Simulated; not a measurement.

Computed with the DFT code, driven from Python.

Run as a notebook:

**Cell 1**
```python
import csv

import dft as az
```

**Cell 2**
```python
lattice = az.Lattice.of(
    (9.5033013, 0.0, 0.0),
    (-4.75165065, 8.23010035, 0.0),
    (0.0, 0.0, 6.10448688),
)
sites = [
    ("Na", (0.0, 0.0, 0.0)),
    ("Hg", (1 / 3, 2 / 3, 0.5)),
    ("Hg", (2 / 3, 1 / 3, 0.5)),
]
cell = az.Crystal(lattice=lattice)
for symbol, position in sites:
    cell = cell.atom(symbol, position)
```

**Cell 3**
```python
cell.resolved().tree()["lattice"]
```
Output:
```text
((9.5033013, 0.0, 0.0), (-4.75165065, 8.23010035, 0.0), (0.0, 0.0, 6.10448688))
```

**Cell 4**
```python
base = (
    cell.calculation()
    .functional("PBEsol")
    .pseudopotentials("paw")
    .basis(18 * az.Ha)
    .occupations(az.OccupationsMethod.METHFESSEL_PAXTON, width=0.15)
    .scf(max_iterations=75)
    .stress()
)
```

**Cell 5**
```python
rows = []
for value in [0.8, 0.6, 0.5, 0.4, 0.33]:
    summary = base.kpoints(spacing=value).run(threads=1).report
    rows.append((value, summary["free_energy_ev"] / len(summary["lattice"]["sites"]), summary["n_iterations"], sum(summary["stress_gpa"][i][i] for i in range(3)) / 3, summary["n_kpoints"]))
```

**Cell 6**
```python
with open("kconv.csv", "w", newline="") as handle:
    writer = csv.writer(handle)
    writer.writerow(["spacing (1/A)", "F/atom (eV)", "iterations", "P (GPa)", "k-points"])
    writer.writerows([round(v, 5) if isinstance(v, float) else v for v in row] for row in rows)
```

**Cell 7**
```python
# differences from the last row
for row in rows[:-1]:
    shift = 1000 * (row[1] - rows[-1][1])
    print(f"{row[0]}: {shift:+.2f} meV/atom" + ("  (within 2 meV)" if abs(shift) < 2 else ""))
```
Output:
```text
0.8: +17.75 meV/atom
0.6: -24.18 meV/atom
0.5: +5.47 meV/atom
0.4: +5.47 meV/atom
```

File `kconv.csv` afterwards:
```csv
spacing (1/A),F/atom (eV),iterations,P (GPa),k-points
0.8,-9603.19998,8,-0.04759,2
0.6,-9603.24191,8,-0.18691,4
0.5,-9603.21226,8,-0.15416,4
0.4,-9603.21226,8,-0.15416,4
0.33,-9603.21773,8,-0.1703,9
```

Reading the output:
- The input holds a mistake (lengths in bohr are read as angstrom), so what it prints is no property of NaHg2.
- Pressure is positive in compression.
- Spin-orbit coupling, which matters for elements this heavy, is left out.
- Shifts are counted from the finest mesh, which is itself no proven limit.
- The whole script took 39 s on 1 thread of Arm Neoverse V1 (shared host), peak memory 0.56 GiB.
